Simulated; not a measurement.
# CsO2: response to uniaxial strain along a, part 2 of 4

How does CsO2 answer uniaxial strain along a between -2 and +2 %? At each strain the lengths of b and c and the atoms relax, the angles are held, within the symmetry that is left.

DFT PBEsol, scalar-relativistic, plane waves, PAW. Earlier steps stand in the parts before.

## Step 4: Strain +1.0 %

Changes to input.yaml since step 3:

```diff
@@ -2,5 +2,5 @@
   lattice:
-    - [4.2797806866, 0.0, 0.0]
-    - [0.0, 4.3338183215, 0.0]
-    - [0.0, 0.0, 7.1934109297]
+    - [4.3662409025, 0.0, 0.0]
+    - [0.0, 4.3122032675, 0.0]
+    - [0.0, 0.0, 7.1575335685]
   atoms:
@@ -25,6 +25,2 @@
   populations: true
-  write_density: true
-  write_potential: true
-  elf: true
-  volumetric_format: npy
 magnetization:
```

Run with:

```console
> dft run input.yaml --threads 1 --pin off --max-ram 2560MiB --backend cpu --events-out ev --progress --plain --runs-dir out
```

What it wrote:

```text
Warning: RAYON_NUM_THREADS=1 ignored (pool sized by the plan → 1); use --threads N
[... 7 set-up lines as earlier in the session ...]
Crystal: 6 atoms, lattice volume = 134.763 Å³
Basis set: ecut = 420 eV, 2611 PW (Γ), exchange–correlation on 60×60×96 points (8 copies of the dense FFT grid, shifted against one another)
Bands: 28, of which v1, the nominal top of the filled ones, is band 21 counted from 1 (20 counted from 0)
[... 2 set-up lines as earlier in the session ...]
Magnetic group: BNS 71.533 (UNI 631), of the structure as read, at distance tolerance 5.1e-5 Å
k-points: 100 of 384
[... 8 set-up lines as earlier in the session ...]
Starting moments: Σ|m| = 1.36 μB on 4 of 6 sites
[... 2 set-up lines as earlier in the session ...]
SCF iter   1: F=—  HF=-13415.434002 eV  |F-HF|=—  |Δ(HF+E_count)|=         —  Δρ=5.43e-2 (↑5.23e-2 ↓5.43e-2)  dr2=1.80e1  dr2_m=1.78e-1  M=1.753 μB ∫|m|=1.774 μB  β_m=1.00  ethr=3.10e-3  ⟨swp⟩=7.3  Hψ=29442  notcnv=0
preconditioner: auto → Kerker (q_TF=auto, 2.246 Å⁻¹)  [metal: Δε(μ)=0.001 eV  Ē_g=10.681 eV  σ=0.100 eV  W_gap=0.01  n_scr=28 (ndim 8)  ℏωp=18.7 eV  f_vac=0.000  D(μ)=5.38/eV (n_scr^D=38)]
spin=Collinear: Kerker preconditioning applied to the charge; magnetization (m = ρ↑ − ρ↓) channel mixes plain (no charge-response kernel on spin).
SCF iter   2: F=—  HF=-13412.086853 eV  |F-HF|=—  |Δ(HF+E_count)|=    3.35e0  Δρ=3.04e-2 (↑2.70e-2 ↓3.04e-2)  dr2=5.49e0  dr2_m=4.80e-2  M=2.000 μB ∫|m|=2.057 μB  β_m=1.00  ethr=3.10e-3  ⟨swp⟩=3.0  Hψ=12704  notcnv=0  defer=380
SCF iter   3: F=—  HF=-13410.562954 eV  |F-HF|=—  |Δ(HF+E_count)|=    1.52e0  Δρ=1.47e-2 (↑1.47e-2 ↓1.28e-2)  dr2=9.43e-1  dr2_m=4.56e-3  M=2.000 μB ∫|m|=2.071 μB  β_m=1.00  ethr=3.10e-3  ⟨swp⟩=4.5  Hψ=12000  notcnv=0  defer=382
SCF iter   4: F=—  HF=-13410.223245 eV  |F-HF|=—  |Δ(HF+E_count)|=   3.40e-1  Δρ=7.19e-3 (↑7.19e-3 ↓6.06e-3)  dr2=1.64e-1  dr2_m=5.86e-4  M=2.000 μB ∫|m|=2.069 μB  β_m=1.00  ethr=2.25e-3  ⟨swp⟩=4.3  Hψ=12781  notcnv=0  defer=372
SCF iter   5: F=—  HF=-13410.207078 eV  |F-HF|=—  |Δ(HF+E_count)|=   1.62e-2  Δρ=2.94e-3 (↑2.94e-3 ↓2.91e-3)  dr2=4.24e-2  dr2_m=4.39e-5  M=2.000 μB ∫|m|=2.075 μB  β_m=0.30  ethr=3.91e-4  ⟨swp⟩=3.5  Hψ=11676  notcnv=0  defer=370
Mixer restart at iter 5: flushing history
spin-set hold released at iteration 5 (site moments contracting): the magnetisation degrees of freedom join the quasi-Newton model from the next iteration; the mixer history was flushed
SCF iter   6: F=—  HF=-13410.215392 eV  |F-HF|=—  |Δ(HF+E_count)|=   8.31e-3  Δρ=2.09e-3 (↑2.05e-3 ↓2.09e-3)  dr2=2.57e-2  dr2_m=5.19e-5  M=2.000 μB ∫|m|=2.077 μB  β_m=0.65  ethr=1.01e-4  ⟨swp⟩=1.3  Hψ=5393  notcnv=0  defer=368
SCF iter   7: F=—  HF=-13410.227810 eV  |F-HF|=—  |Δ(HF+E_count)|=   1.24e-2  Δρ=5.39e-4 (↑5.39e-4 ↓5.37e-4)  dr2=2.79e-3  dr2_m=2.36e-5  M=2.000 μB ∫|m|=2.084 μB  β_m=0.77  ethr=6.12e-5  ⟨swp⟩=2.9  Hψ=9679  notcnv=0  defer=368
SCF iter   8: F=—  HF=-13410.229072 eV  |F-HF|=—  |Δ(HF+E_count)|=   1.26e-3  Δρ=2.01e-4 (↑1.96e-4 ↓2.01e-4)  dr2=2.71e-4  dr2_m=2.24e-7  M=2.000 μB ∫|m|=2.084 μB  β_m=0.88  ethr=6.65e-6  ⟨swp⟩=2.1  Hψ=8693  notcnv=0  defer=368
SCF iter   9: F=—  HF=-13410.229450 eV  |F-HF|=—  |Δ(HF+E_count)|=   3.77e-4  Δρ=5.85e-5 (↑5.67e-5 ↓5.85e-5)  dr2=2.43e-5  dr2_m=1.37e-6  M=2.000 μB ∫|m|=2.084 μB  β_m=0.94  ethr=6.44e-7  ⟨swp⟩=2.0  Hψ=9060  notcnv=0  defer=368
SCF iter  10: F=—  HF=-13410.229245 eV  |F-HF|=—  |Δ(HF+E_count)|=   2.04e-4  Δρ=1.85e-5 (↑1.63e-5 ↓1.85e-5)  dr2=3.17e-6  dr2_m=4.27e-8  M=2.000 μB ∫|m|=2.083 μB  β_m=0.97  ethr=5.78e-8  ⟨swp⟩=2.1  Hψ=8794  notcnv=0  defer=368
SCF iter  11: F=—  HF=-13410.229251 eV  |F-HF|=—  |Δ(HF+E_count)|=   5.28e-6  Δρ=5.67e-6 (↑3.99e-6 ↓5.67e-6)  dr2=6.03e-8  dr2_m=1.85e-8  M=2.000 μB ∫|m|=2.083 μB  β_m=0.99  ethr=2.38e-10  ⟨swp⟩=12.5  Hψ=38010  notcnv=0
iter 12 did not close the SCF: its close was put off until two iterations running show no level that it waits for move by more than its bar (scf_convergence_deferred on its scf_iter line)
SCF iter  12: F=-13410.229251 eV  HF=-13410.229251 eV  |F-HF|=1.02e-9  |Δ(HF+E_count)|=   1.00e-7  Δρ=1.05e-6 (↑7.29e-7 ↓1.05e-6)  dr2=3.03e-9  dr2_m=4.64e-10  M=2.000 μB ∫|m|=2.083 μB  β_m=0.99  ethr=1.44e-10  ⟨swp⟩=4.5  Hψ=19106  notcnv=0
SCF iter  13: F=-13410.229251 eV  HF=-13410.229251 eV  |F-HF|=2.67e-10  |Δ(HF+E_count)|=   1.18e-9  Δρ=2.41e-7 (↑2.36e-7 ↓2.41e-7)  dr2=4.51e-10  dr2_m=2.14e-11  M=2.000 μB ∫|m|=2.083 μB  ethr=7.22e-12  ⟨swp⟩=1.5  Hψ=15358  notcnv=0
SCF 1 converged in 13 iterations: F = -13410.229251 eV  dr2 = 4.51e-10
relax step   1: F+E_penalty+E_count = -13410.22925062 eV  Δ(F+E_penalty+E_count) = +0.000e0 eV  max|allowed force component| = 1.327e-1 eV/Å  Δτ_max = 0.0000 Å  P = +0.034 GPa  Ω = 134.763 Å³  fix = [a, alpha, beta, gamma]  reactions: a -0.287 GPa  (13 SCF iters, dr2 threshold 1.00e-7 eV, accepted)
Crystal: 6 atoms, lattice volume = 134.508 Å³
Basis set: ecut = 420 eV, 2607 PW (Γ), exchange–correlation on 60×60×96 points (8 copies of the dense FFT grid, shifted against one another)
Initial density: handed on by an earlier stage of this run
Starting moments: Σ|m| = 1.36 μB on 4 of 6 sites; this step starts from the density that it was given
Initial wavefunctions: those handed on with the density
iter 1 solved again at ethr=5.90e-7 eV; its pass at ethr=3.10e-3 eV (dr2=2.48e-4 eV) is discarded
SCF iter   1: F=—  HF=-13410.231094 eV  |F-HF|=—  |Δ(HF+E_count)|=         —  Δρ=4.50e-4 (↑4.50e-4 ↓3.20e-4)  dr2=2.94e-4  dr2_m=5.21e-5  M=2.000 μB ∫|m|=2.083 μB  β_m=0.30  ethr=5.90e-7  ⟨swp⟩=3.2  Hψ=31732  notcnv=0
preconditioner: auto → Kerker (q_TF=auto, 2.247 Å⁻¹)  [metal: Δε(μ)=0.008 eV  Ē_g=11.420 eV  σ=0.100 eV  W_gap=0.04  n_scr=28 (ndim 8)  ℏωp=18.7 eV  f_vac=0.066  D(μ)=6.85/eV (n_scr^D=62)]
spin=Collinear: Kerker preconditioning applied to the charge; magnetization (m = ρ↑ − ρ↓) channel mixes plain (no charge-response kernel on spin).
SCF iter   2: F=—  HF=-13410.231064 eV  |F-HF|=—  |Δ(HF+E_count)|=   3.01e-5  Δρ=3.09e-4 (↑3.09e-4 ↓2.48e-4)  dr2=1.63e-4  dr2_m=3.08e-5  M=2.000 μB ∫|m|=2.083 μB  β_m=0.65  ethr=5.90e-7  ⟨swp⟩=1.1  Hψ=5620  notcnv=0
SCF iter   3: F=—  HF=-13410.231034 eV  |F-HF|=—  |Δ(HF+E_count)|=   2.99e-5  Δρ=6.91e-5 (↑3.64e-5 ↓6.91e-5)  dr2=1.64e-5  dr2_m=1.45e-6  M=2.000 μB ∫|m|=2.083 μB  β_m=0.79  ethr=3.88e-7  ⟨swp⟩=2.3  Hψ=8902  notcnv=0
SCF iter   4: F=—  HF=-13410.231033 eV  |F-HF|=—  |Δ(HF+E_count)|=   1.22e-6  Δρ=2.25e-5 (↑2.25e-5 ↓1.72e-5)  dr2=2.97e-6  dr2_m=5.13e-8  M=2.000 μB ∫|m|=2.083 μB  β_m=0.89  ethr=3.90e-8  ⟨swp⟩=2.5  Hψ=9755  notcnv=0
iter 5 did not close the SCF: its close was put off for a magnetic moment that had not settled (scf_convergence_deferred on its scf_iter line)
SCF iter   5: F=-13410.231034 eV  HF=-13410.231034 eV  |F-HF|=4.15e-7  |Δ(HF+E_count)|=   1.22e-6  Δρ=1.41e-5 (↑5.70e-6 ↓1.41e-5)  dr2=3.03e-7  dr2_m=6.22e-8  M=2.000 μB ∫|m|=2.083 μB  β_m=0.95  ethr=1.43e-9  ⟨swp⟩=3.2  Hψ=20666  notcnv=0
SCF iter   6: F=-13410.231034 eV  HF=-13410.231034 eV  |F-HF|=3.39e-8  |Δ(HF+E_count)|=   4.72e-7  Δρ=7.51e-6 (↑2.10e-6 ↓7.51e-6)  dr2=4.17e-8  dr2_m=1.97e-8  M=2.000 μB ∫|m|=2.083 μB  ethr=7.22e-10  ⟨swp⟩=1.5  Hψ=16253  notcnv=0
the search or the solves at the SCF's close seem to have found levels that the self-consistency loop had missed (the run counts 1). By its estimate they hold under 1e-12 electrons; where the run keeps them, the occupations were computed again with them
SCF 2 converged in 6 iterations: F = -13410.231034 eV  dr2 = 4.17e-8
relax step   2: F+E_penalty+E_count = -13410.23103444 eV  Δ(F+E_penalty+E_count) = -1.784e-3 eV  max|allowed force component| = 6.718e-2 eV/Å  Δτ_max = 0.0012 Å  P = +0.007 GPa  Ω = 134.508 Å³  energy of the carried Pulay correction = +6.495e-4 eV  fix = [a, alpha, beta, gamma]  reactions: a -0.177 GPa  (6 SCF iters, dr2 threshold 6.00e-7 eV, accepted)
Crystal: 6 atoms, lattice volume = 134.415 Å³
Basis set: ecut = 420 eV, 2601 PW (Γ), exchange–correlation on 60×60×96 points (8 copies of the dense FFT grid, shifted against one another)
iter 1 solved again at ethr=1.15e-7 eV; its pass at ethr=3.10e-3 eV (dr2=4.83e-5 eV) is discarded
SCF iter   1: F=—  HF=-13410.231422 eV  |F-HF|=—  |Δ(HF+E_count)|=         —  Δρ=1.56e-4 (↑1.56e-4 ↓1.27e-4)  dr2=5.94e-5  dr2_m=2.76e-6  M=2.000 μB ∫|m|=2.083 μB  β_m=0.30  ethr=1.15e-7  ⟨swp⟩=2.6  Hψ=28753  notcnv=0
preconditioner: auto → Kerker (q_TF=auto, 2.247 Å⁻¹)  [metal: Δε(μ)=0.008 eV  Ē_g=11.416 eV  σ=0.100 eV  W_gap=0.04  n_scr=28 (ndim 8)  ℏωp=18.7 eV  f_vac=0.066  D(μ)=6.86/eV (n_scr^D=62)]
spin=Collinear: Kerker preconditioning applied to the charge; magnetization (m = ρ↑ − ρ↓) channel mixes plain (no charge-response kernel on spin).
SCF iter   2: F=—  HF=-13410.231410 eV  |F-HF|=—  |Δ(HF+E_count)|=   1.18e-5  Δρ=9.51e-5 (↑9.51e-5 ↓7.84e-5)  dr2=2.31e-5  dr2_m=1.57e-6  M=2.000 μB ∫|m|=2.083 μB  β_m=0.51  ethr=1.15e-7  ⟨swp⟩=2.3  Hψ=9250  notcnv=0
SCF iter   3: F=—  HF=-13410.231404 eV  |F-HF|=—  |Δ(HF+E_count)|=   6.05e-6  Δρ=2.78e-5 (↑2.57e-5 ↓2.78e-5)  dr2=3.59e-6  dr2_m=2.32e-7  M=2.000 μB ∫|m|=2.083 μB  β_m=0.75  ethr=5.50e-8  ⟨swp⟩=2.0  Hψ=8891  notcnv=0
SCF iter   4: F=—  HF=-13410.231403 eV  |F-HF|=—  |Δ(HF+E_count)|=   7.36e-7  Δρ=6.79e-6 (↑6.79e-6 ↓5.81e-6)  dr2=3.01e-7  dr2_m=3.55e-9  M=2.000 μB ∫|m|=2.083 μB  β_m=0.88  ethr=8.56e-9  ⟨swp⟩=2.5  Hψ=9385  notcnv=0
SCF iter   5: F=-13410.231403 eV  HF=-13410.231403 eV  |F-HF|=3.59e-8  |Δ(HF+E_count)|=   1.59e-7  Δρ=4.11e-6 (↑1.72e-6 ↓4.11e-6)  dr2=2.59e-8  dr2_m=4.88e-9  M=2.000 μB ∫|m|=2.083 μB  ethr=6.72e-10  ⟨swp⟩=4.5  Hψ=18037  notcnv=0
the search or the solves at the SCF's close seem to have found levels that the self-consistency loop had missed (the run counts 1). By its estimate they hold under 1e-12 electrons; where the run keeps them, the occupations were computed again with them
SCF 3 converged in 5 iterations: F = -13410.231403 eV  dr2 = 2.59e-8
relax step   3: F+E_penalty+E_count = -13410.23140327 eV  Δ(F+E_penalty+E_count) = -3.688e-4 eV  max|allowed force component| = 8.631e-4 eV/Å  Δτ_max = 0.0005 Å  P = -0.041 GPa  Ω = 134.415 Å³  energy of the carried Pulay correction = +8.874e-4 eV  fix = [a, alpha, beta, gamma]  reactions: a -0.147 GPa  (5 SCF iters, dr2 threshold 2.82e-7 eV, accepted)
[... 11 lines left out ...]
relax step   4: F+E_penalty+E_count = -13410.23124258 eV  Δ(F+E_penalty+E_count) = +1.607e-4 eV  max|allowed force component| = 8.032e-5 eV/Å  Δτ_max = 0.0001 Å  P = -0.054 GPa  Ω = 134.478 Å³  energy of the carried Pulay correction = +7.254e-4 eV  fix = [a, alpha, beta, gamma]  reactions: a -0.155 GPa  (6 SCF iters, dr2 threshold 5.91e-10 eV, accepted)
[... 14 lines left out ...]
relax step   5: F+E_penalty+E_count = -13410.22984218 eV  Δ(F+E_penalty+E_count) = +1.400e-3 eV  max|allowed force component| = 3.388e-5 eV/Å  Δτ_max = 0.0000 Å  P = -0.070 GPa  Ω = 134.478 Å³  fix = [a, alpha, beta, gamma]  reactions: a -0.097 GPa  stress off target by 1.30e-1 GPa on what of the cell is left free  SCF on the basis re-selected at this cell (its energy is not comparable with the rows above)  (8 SCF iters)
[... 12 lines left out ...]
relax step   6: F+E_penalty+E_count = -13410.23010056 eV  Δ(F+E_penalty+E_count) = -2.584e-4 eV  max|allowed force component| = 1.363e-4 eV/Å  Δτ_max = 0.0013 Å  P = -0.039 GPa  Ω = 134.318 Å³  energy of the carried Pulay correction = +1.360e-4 eV  fix = [a, alpha, beta, gamma]  reactions: a -0.108 GPa  (5 SCF iters, dr2 threshold 4.24e-8 eV, accepted)
Basis set: ecut = 420 eV, 2599 PW (Γ), exchange–correlation on 60×60×96 points (8 copies of the dense FFT grid, shifted against one another)
iter 1 solved again at ethr=2.32e-7 eV; its pass at ethr=3.10e-3 eV (dr2=9.76e-5 eV) is discarded
SCF iter   1: F=—  HF=-13410.230005 eV  |F-HF|=—  |Δ(HF+E_count)|=         —  Δρ=1.21e-5 (↑1.21e-5 ↓8.16e-6)  dr2=6.26e-8  dr2_m=6.56e-9  M=2.000 μB ∫|m|=2.083 μB  β_m=0.30  ethr=2.32e-7  ⟨swp⟩=3.2  Hψ=42445  notcnv=0
eigensolver tolerance schedule: the retry pair's looser diagonalisation over-reported the residual by 1559.44 of it (diagonalisation noise at 0.13 of the residual, at the tolerance the schedule requests for it); recorded, not acted on — ethr = c·dr2/N_el stays at c = 1.0e-1
preconditioner: auto → Kerker (q_TF=auto, 2.248 Å⁻¹)  [metal: Δε(μ)=0.007 eV  Ē_g=11.419 eV  σ=0.100 eV  W_gap=0.04  n_scr=28 (ndim 8)  ℏωp=18.7 eV  f_vac=0.067  D(μ)=6.83/eV (n_scr^D=62)]
spin=Collinear: Kerker preconditioning applied to the charge; magnetization (m = ρ↑ − ρ↓) channel mixes plain (no charge-response kernel on spin).
SCF iter   2: F=—  HF=-13410.230011 eV  |F-HF|=—  |Δ(HF+E_count)|=   6.31e-6  Δρ=8.51e-6 (↑8.51e-6 ↓5.74e-6)  dr2=3.97e-8  dr2_m=3.24e-9  M=2.000 μB ∫|m|=2.083 μB  β_m=0.65  ethr=1.49e-10  ⟨swp⟩=2.1  Hψ=8911  notcnv=0
SCF iter   3: F=—  HF=-13410.230017 eV  |F-HF|=—  |Δ(HF+E_count)|=   5.77e-6  Δρ=1.17e-6 (↑7.52e-7 ↓1.17e-6)  dr2=6.88e-9  dr2_m=2.72e-10  M=2.000 μB ∫|m|=2.083 μB  β_m=0.82  ethr=9.44e-11  ⟨swp⟩=2.0  Hψ=8714  notcnv=0
SCF iter   4: F=—  HF=-13410.230017 eV  |F-HF|=—  |Δ(HF+E_count)|=   2.31e-9  Δρ=4.92e-7 (↑4.77e-7 ↓4.92e-7)  dr2=6.84e-10  dr2_m=2.34e-11  M=2.000 μB ∫|m|=2.083 μB  β_m=0.86  ethr=1.64e-11  ⟨swp⟩=2.0  Hψ=8889  notcnv=0
SCF iter   5: F=—  HF=-13410.230017 eV  |F-HF|=—  |Δ(HF+E_count)|=   1.13e-8  Δρ=3.28e-7 (↑1.93e-7 ↓3.28e-7)  dr2=9.88e-11  dr2_m=3.19e-11  M=2.000 μB ∫|m|=2.083 μB  β_m=0.93  ethr=1.63e-12  ⟨swp⟩=2.3  Hψ=9039  notcnv=0
SCF iter   6: F=—  HF=-13410.230016 eV  |F-HF|=—  |Δ(HF+E_count)|=   4.68e-7  Δρ=2.34e-7 (↑7.28e-8 ↓2.34e-7)  dr2=4.44e-11  dr2_m=1.75e-11  M=2.000 μB ∫|m|=2.083 μB  β_m=0.97  ethr=1.00e-12  ⟨swp⟩=2.0  Hψ=8569  notcnv=0
SCF iter   7: F=-13410.230016 eV  HF=-13410.230016 eV  |F-HF|=1.82e-12  |Δ(HF+E_count)|=  1.64e-11  Δρ=5.00e-8 (↑3.06e-8 ↓5.00e-8)  dr2=3.87e-12  dr2_m=5.32e-13  M=2.000 μB ∫|m|=2.083 μB  ethr=1.00e-12  ⟨swp⟩=3.9  Hψ=25010  notcnv=0
SCF 7 converged in 7 iterations: F = -13410.230016 eV  dr2 = 3.87e-12
relax step   7: F+E_penalty+E_count = -13410.23001618 eV  Δ(F+E_penalty+E_count) = +8.438e-5 eV  max|allowed force component| = 2.035e-4 eV/Å  Δτ_max = 0.0000 Å  P = -0.036 GPa  Ω = 134.318 Å³  fix = [a, alpha, beta, gamma]  reactions: a -0.106 GPa  stress off target by 6.01e-3 GPa on what of the cell is left free  SCF on the basis re-selected at this cell (its energy is not comparable with the rows above)  (7 SCF iters)
basis re-selected at this cell: Δ(F+E_penalty+E_count) = +8.438e-5 eV, ΔP = +0.002 GPa vs the last step (what re-selecting the basis moved, of the pressure what is left beyond the Pulay correction that the steps carried, after the strain that the cell walked since its last selection, with what the two solves' SCF thresholds leave and, on support functions, any second-order correction that the steps lacked; it is no measure of the basis error at this ecutwfc). The dense FFT grid was sized anew with the basis: this SCF ran on 30×30×48 points, the steps before it on 30×30×50, so part of this shift can come from that change (see relax.cell in the input reference). This SCF's stress stands 6.01e-3 GPa from its target on what of the cell is left free (relax.cell.stress_tol is 1.50e-2 GPa) and its largest allowed force component is 2.04e-4 eV/Å (relax.f_tol is 8.00e-3 eV/Å): within both
SCF converged after 7 iterations
Magnetization: 2.0000 μB (22.0000 up, 20.0000 down)
Absolute magnetization: 2.0830 μB (∫|ρ↑−ρ↓|, with the PAW one-centre terms)
Spin contamination: 0.0095 ħ² per cell (⟨S²⟩ above its minimum at these occupations)
Per-site moments (μB) at R_I (Å): [(-0.0020079508147304724, 1.2053029628797933), (-0.002007950814730398, 1.205302962879794), (0.31226888931238755, 0.5473570615612156), (0.312268889312387, 0.5473570615612147), (0.3122688893123869, 0.5473570615612147), (0.31226888931238767, 0.5473570615612156)]
Free energy (F): -13410.230016 eV
Harris-Foulkes:  -13410.230016 eV  (|F-HF|=1.82e-12)
Internal energy: -13410.195864 eV  (E = F + TS)
E sigma→0 (E₀):  -13410.212940 eV
Entropy (-TS):   -0.034152 eV (-5.692 meV/atom)
Fermi energy:    4.947377 eV
--- Per-component energies (eV) ---
  E_band       = -197.429714
  E_kinetic    = 975.744082
  E_local      = -2329.586631  (includes V_loc(G=0)·N_el)
  E_nonlocal   = 257.705213
  E_hartree    = 851.676105
  E_xc         = -633.890641
  E_vxc        = -622.111470  (∫ρ·V_xc dr)
  E_paw        = -10573.274431  (= ΣΔE_a)
  E_vpaw       = -182.542314  (= ΣTr[D̂ρ^β])
  E_aug_tail   = 0.009240  (compensation charges beyond the density's cutoff)
  E_ewald      = -1959.008272
  E_core_change = 0.429472  (= ΣΔE_core)
  E_smearing   = -0.034152  (= −TS)
  E_closure    = -0.000000  (closes the sum)
  Σ components = -13410.230016   (vs F -13410.230016, Δ=0.00e0)
--- Forces (eV/Å), atoms counted from 1 ---
  atom   1  Cs     0.00000000     0.00000000     0.00000000
  atom   2  Cs     0.00000000     0.00000000     0.00000000
  atom   3  O      0.00000000     0.00000000    -0.00020352
  atom   4  O     -0.00000000     0.00000000     0.00020352
  atom   5  O      0.00000000     0.00000000    -0.00020352
  atom   6  O     -0.00000000     0.00000000     0.00020352
  max |Σ_I F_I| component: 2.71e-20 eV/Å
--- Stress (GPa, compression-positive) ---
       -0.106199       0.000000       0.000000
        0.000000       0.002981       0.000000
        0.000000       0.000000      -0.006012
  P = ⅓ Tr σ = -0.0364 GPa (-0.364 kbar)
--- Band table (eV; the first three rows and the last of 200) ---
  k-point 0 ↑: bands = ["-19.1997", "-19.1403", "-15.8982", "-15.8921", "-10.0040", "-9.7574", "-3.2525", "-3.1900", "-2.9001", "-2.8451", "-2.7060", "-2.5322", "-2.2989", "-2.0202", "-0.6588", "-0.6074", "-0.4481", "-0.3972", "3.6940", "3.7048", "4.1647", "4.1863", "8.3827", "8.5924", "9.7027", "10.3667", "10.7998", "11.8554"]
  k-point 1 ↑: bands = ["-19.1953", "-19.1439", "-15.9007", "-15.8953", "-9.9712", "-9.7563", "-3.2305", "-3.1684", "-3.0281", "-3.0162", "-2.9255", "-2.8699", "-1.7747", "-1.6726", "-0.6464", "-0.5950", "-0.4638", "-0.4128", "3.7356", "3.7439", "4.1426", "4.1622", "8.4436", "8.6350", "9.5631", "10.1436", "10.5332", "10.9108"]
  k-point 2 ↑: bands = ["-19.1836", "-19.1538", "-15.9052", "-15.9019", "-9.8921", "-9.7664", "-3.4214", "-3.4065", "-3.1694", "-3.1085", "-2.9935", "-2.9363", "-1.2815", "-1.2454", "-0.6111", "-0.5595", "-0.5054", "-0.4544", "3.8430", "3.8453", "4.0757", "4.0897", "8.6218", "8.7696", "9.2462", "9.5644", "10.1961", "10.2735"]
  k-point 99 ↓: bands = ["-18.4905", "-18.4905", "-15.8888", "-15.8888", "-8.9344", "-8.9344", "-3.6106", "-3.6106", "-3.5652", "-3.5652", "-3.3545", "-3.3545", "-0.7239", "-0.7239", "0.4380", "0.4380", "0.4494", "0.4494", "4.6716", "4.6716", "4.6752", "4.6752", "10.4782", "10.4782", "10.8467", "10.8467", "10.9372", "10.9372"]
--- Relaxed structure (5 steps of the walk, 5 accepted, 2 SCFs on fresh bases) ---
  F+E_penalty+E_count = -13410.23001618 eV   max|allowed force component| = 2.035e-4 eV/Å   (the final SCF, on the basis selected at the relaxed cell)
  cell:  # Å, volume = 134.3182 Å³
    - [4.3662409025, -1.549635962709822e-128, 0.0]
    - [-1.5304572997808386e-128, 4.290010852387416, 0.0]
    - [0.0, 0.0, 7.170819363201946]
  atoms:
    - { symbol: Cs, position: [1.4760623240962664e-35, -2.3043546332434273e-36, 1.5147706428608763e-20] }
    - { symbol: Cs, position: [0.5, 0.5, 0.5000000000000001] }
    - { symbol: O, position: [3.560928563967646e-36, 2.2316620580622464e-36, 0.4074773646750415] }
    - { symbol: O, position: [0.5, 0.5, 0.09252263532495858] }
    - { symbol: O, position: [0.5, 0.5, 0.9074773646750417] }
    - { symbol: O, position: [-7.983372103088754e-36, 3.322050685779957e-36, 0.5925226353249587] }
--- Löwdin populations: 6 sites ---
  site symbol       q [e]    m [muB]
     0     Cs      8.1306    -0.0035
     1     Cs      8.1306    -0.0035
     2      O      6.3527     0.5096
     3      O      6.3527     0.5096
     4      O      6.3527     0.5096
     5      O      6.3527     0.5096
  spilling = 0.007810 (of n_electrons = 42.000000)
```

Wall time 5 min (1 thread of Arm Neoverse V2, shared host); peak memory 0.77 GiB.

Relaxation path:

| step | energy from step 1 (eV/cell) | largest force component (eV/Å) | pressure (GPa) | volume (Å³) |
| --- | --- | --- | --- | --- |
| 1 | 0.0000 | 0.1327 | 0.03 | 134.76 |
| 2 | -0.0018 | 0.0672 | 0.01 | 134.51 |
| 3 | -0.0022 | 0.0009 | -0.04 | 134.41 |
| 4 | -0.0020 | 0.0001 | -0.05 | 134.48 |
| 5 | -0.0006 | 0.0000 | -0.07 | 134.48 |
| 6 | -0.0008 | 0.0001 | -0.04 | 134.32 |
| 7 | -0.0008 | 0.0002 | -0.04 | 134.32 |

Step 1 is the start. Steps 5, 7 each repeat the geometry before them on a plane-wave basis chosen anew, so the energy can jump there without any move.

|  | before | after | change |
| --- | --- | --- | --- |
| a (Å) | 4.366 | 4.366 | 0.0 % |
| b (Å) | 4.312 | 4.290 | -0.5 % |
| c (Å) | 7.158 | 7.171 | +0.2 % |
| volume (Å³/atom) | 22.46 | 22.39 | -0.3 % |
| shortest distance (Å) | 1.324 | 1.327 | +0.2 % |
| space group (0.01 Å) | Immm | Immm | same |

Forces and stress were held to the start's 16 operations: a distortion of lower symmetry was not tested.

Site by site:

| atom | moment in the atom's sphere (μB) | Löwdin electrons |
| --- | --- | --- |
| Cs1 | 0.00 | 8.13 |
| Cs2 | 0.00 | 8.13 |
| O3 | 0.31 | 6.35 |
| O4 | 0.31 | 6.35 |
| O5 | 0.31 | 6.35 |
| O6 | 0.31 | 6.35 |

The Löwdin counts miss 0.33 of the 42 electrons, which the atomic orbitals do not span, so they are no charges.

(Continued in part 3 of 4.)
